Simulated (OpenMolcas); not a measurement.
**Th³⁺ among point charges: CASSCF levels and susceptibility**

How does a field of 8 point charges split the states of Th³⁺, and what χT follows?

Method: state-averaged CASSCF, spin-orbit coupling by RASSI with atomic mean-field integrals. Code: OpenMolcas 26.06.

1 further run of the same task is left out (it didn't finish).

**1. Starting point**

| Item | Value |
| --- | --- |
| Species | Th³⁺ (thorium, Z = 90, 87 electrons) |
| Basis | ANO-RCC-VDZP [8s7p5d3f1g], 84 functions |
| Scalar Hamiltonian | DKH2, point nucleus |
| Inactive shells | 1s 2s 2p 3s 3p 3d 4s 4p 4d 4f 5s 5p 5d 6s 6p |
| Active space | 1 electron in 7 orbitals (5f) |
| Some configurations of this space | 5f |
| Orbitals | optimised for the highest spin of each parity, averaged over all roots |

The outer shells:

5f
```
5f [↑ ][  ][  ][  ][  ][  ][  ]
```

The ion sits among 8 point charges of -0.5 e arranged as a square antiprism (D4d), 2.72 Å from the ion, with a polar angle of 55.0° against the regular 57.3°. The active orbitals were held to one l.

Each step is its own input file, run in one work folder so that later steps find the files of earlier ones. Labels, J, g values, rates, χT and fits are worked out afterwards by a script from the matrices that RASSI stores.

**2. One- and two-electron integrals**

a.inp

```
&GATEWAY
Coord
1

Th 0.0 0.0 0.0
Basis=ANO-RCC-VDZP
Group=NoSym
NoMove
AngMom=0.0 0.0 0.0
AMFI
XField
8 Angstrom 0
2.058691 0.852738 1.559817 -0.500000
-0.852738 2.058691 1.559817 -0.500000
-2.058691 -0.852738 1.559817 -0.500000
0.852738 -2.058691 1.559817 -0.500000
2.058691 -0.852738 -1.559817 -0.500000
0.852738 2.058691 -1.559817 -0.500000
-2.058691 0.852738 -1.559817 -0.500000
-0.852738 -2.058691 -1.559817 -0.500000
&SEWARD
```

Command:

```bash
$ OMP_NUM_THREADS=1 MOLCAS_MEM=2252 MOLCAS_PROJECT=a pymolcas a.inp > a.log
```

Log:

```text
Basis set label: TH.ANO-RCC...8S7P5D3F1G.

      Electronic valence basis set:
      ------------------
      Associated Effective Charge  90.000000 au
      Associated Actual Charge     90.000000 au
      Nuclear Model: Point charge

      Shell  nPrim  nBasis  Cartesian Spherical Contaminant
         s      27       8        X
         p      24       7        X
         d      18       5                 X
         f      14       3                 X
         g       6       1                 X
                  Relativistic Douglas-Kroll-Hess integrals:
                    - DKH order of Hamiltonian: 2
                    - DKH order of Properties : 0
                  Atomic mean-field integrals
```

**3. Reference wave functions, doublets, 7 roots**

a.inp

```
&RASSCF
FileOrb=start.orb
Symmetry=1
Spin=2
nActEl=1 0 0
Inactive=43
Ras2=7
CIRoot=7 7 1
SDav=7
CIMx=300
Iter=120 100
PrWF=0.3
OrbListing=Nothing
MaxOrb=0
SupSym
1
21 24 25 26 27 28 29 30 44 45 46 47 48 49 50 69 70 71 72 73 74 75
>>> COPY $Project.JobIph JOB001
```

Command:

```bash
$ OMP_NUM_THREADS=1 MOLCAS_MEM=2252 MOLCAS_PROJECT=a pymolcas a.inp > a.log
```

start.orb holds the contracted functions of the basis, ordered by shell, or the orbitals of the step before.

Log (excerpt; [...] marks lines left out):

```text
[...]
      Number of active orbitals                  7
[...]
      Spin quantum number                      0.5
[...]
      Active orbitals                            7
[...]
      Number of CSFs                             7
      Number of root(s) required                 7
[...]
      Convergence after  7 iterations
[...]
      Natural orbitals and occupation numbers for root  1
      sym 1:   0.000000   0.000000   0.000000   1.000000   0.000000   0.000000   0.000000
      Natural orbitals and occupation numbers for root  2
      sym 1:  -0.000000   0.000000   1.000000  -0.000000   0.000000   0.000000  -0.000000
      Natural orbitals and occupation numbers for root  3
      sym 1:  -0.000000   0.000000   1.000000   0.000000   0.000000   0.000000  -0.000000
::    RASSCF root number  1 Total energy: -26421.48051087
::    RASSCF root number  2 Total energy: -26421.48018989
::    RASSCF root number  3 Total energy: -26421.48018989
::    RASSCF root number  4 Total energy: -26421.47960447
::    RASSCF root number  5 Total energy: -26421.47960447
::    RASSCF root number  6 Total energy: -26421.46959840
::    RASSCF root number  7 Total energy: -26421.46959839
```

**4. RASSI: spin-orbit coupling between the states**

a.inp

```
&RASSI
NrOfJobIphs=1 7
1 2 3 4 5 6 7
IphNames
JOB001
EJob
SpinOrbit
DIPRint=1.0
SOCoupling=1000.0
Subsets=2
Property=9
'ANGMOM' 1 'ANGMOM' 2 'ANGMOM' 3 'MLTPL  1' 1 'MLTPL  1' 2 'MLTPL  1' 3
'AMFI' 1 'AMFI' 2 'AMFI' 3
SOProperty=3
'ANGMOM' 1 'ANGMOM' 2 'ANGMOM' 3
```

Command:

```bash
$ OMP_NUM_THREADS=1 MOLCAS_MEM=2252 MOLCAS_PROJECT=a pymolcas a.inp > a.log
```

Log (excerpt; [...] marks lines left out):

```text
SPIN-FREE ENERGIES:
  (Shifted by EMIN (a.u.) =     -26421.4805108651)
 SF State       Relative EMIN(au)   Rel lowest level(eV)    D:o, cm**(-1)      L_eff
     1             0.0000000000        0.0000000000              0.0000         3.0
     2             0.0003209773        0.0087342365             70.4464         3.0
     3             0.0003209773        0.0087342365             70.4464         3.0
     4             0.0009063944        0.0246642489            198.9306         3.0
     5             0.0009063944        0.0246642489            198.9306         3.0
     6             0.0109124648        0.2969432939           2395.0092         3.0
     7             0.0109124735        0.2969435302           2395.0111         3.0
     Dipole printing threshold changed to   1.00000000E+00
[...]
Eigenvalues of complex Hamiltonian:
   -----------------------------------
  (Shifted by EMIN (a.u.) =     -26421.4805108651)
 SO State       Relative EMIN(au)   Rel lowest level(eV)    D:o, cm**(-1)     J-value
     1            -0.0026897519        0.0000000000              0.0000         2.5
     2            -0.0026897519        0.0000000000              0.0000         2.5
     3            -0.0014663720        0.0332898641            268.5009         1.3
     4            -0.0014663720        0.0332898641            268.5009         1.3
     5             0.0004710747        0.0860104723            693.7212         2.7
     6             0.0004710747        0.0860104723            693.7212         2.7
     7             0.0022935731        0.1356031828           1093.7134         3.5
     8             0.0022935731        0.1356031828           1093.7134         3.5
     9             0.0030570412        0.1563782079           1261.2753         1.4
    10             0.0030570412        0.1563782079           1261.2753         1.4
    11             0.0100537755        0.3467690451           2796.8810         2.7
[...]
```

These steps: 4.8 s of run time, 1 thread, shared host.

States without spin-orbit coupling:

```tsv
state	degeneracy	E (cm-1)	free-ion L (%)
doublet	1	0	F (100)
doublet	2	70	F (100)
doublet	2	199	F (100)
doublet	2	2395	F (100)
```

With spin-orbit coupling:

```tsv
E (cm-1)	Degeneracy	2S+1	J	abs mJ (%)	g
0.0	2	2	2.50	1/2 (100)	0.92 2.53 2.53
268.5	2	2	2.58	5/2 (100)	0.00 0.00 4.03
693.7	2	2	3.01	3/2 (100)	0.00 0.00 3.88
1094	2	2	3.50	1/2 (100)	1.08 4.53 4.53
1261	2	2	3.50	7/2 (100)	0.00 0.00 8.00
2797	2	2	3.06	3/2 (100)	0.00 0.00 2.12
3347	2	2	3.44	5/2 (100)	0.00 0.00 5.97
```

Principal g values are given for doublets only; a zero marks a field direction without first-order Zeeman splitting.

Powder χT (cm³ K/mol): 0.43 at 2 K, 0.43 at 5 K, 0.43 at 10 K, 0.44 at 20 K, 0.45 at 50 K, 0.48 at 100 K, 0.50 at 150 K, 0.53 at 200 K, 0.57 at 250 K, 0.61 at 300 K.

**5. Outcome**

| quantity | value |
| --- | --- |
| method | CASSCF |
| spin-free ground state | doublet, 1-fold in its orbital part |
| first state of the same spin within the active space | doublet at 70.4 cm⁻¹ |
| lowest level | 2-fold, g = 0.92, 2.53, 2.53 |
| next level | 268.5 cm⁻¹ |
| χT at 300 K | 0.61 cm³ K/mol |
| effective moment at 300 K | 2.20 μB |

The spin-free ground state (doublet) comes to 100 % from free-ion F terms and keeps the highest spin of the shell. This is an electrostatic model: the charges have no orbitals.

Cost: the OpenMolcas run behind this took 4.8 s of wall time on one thread (processor not recorded).
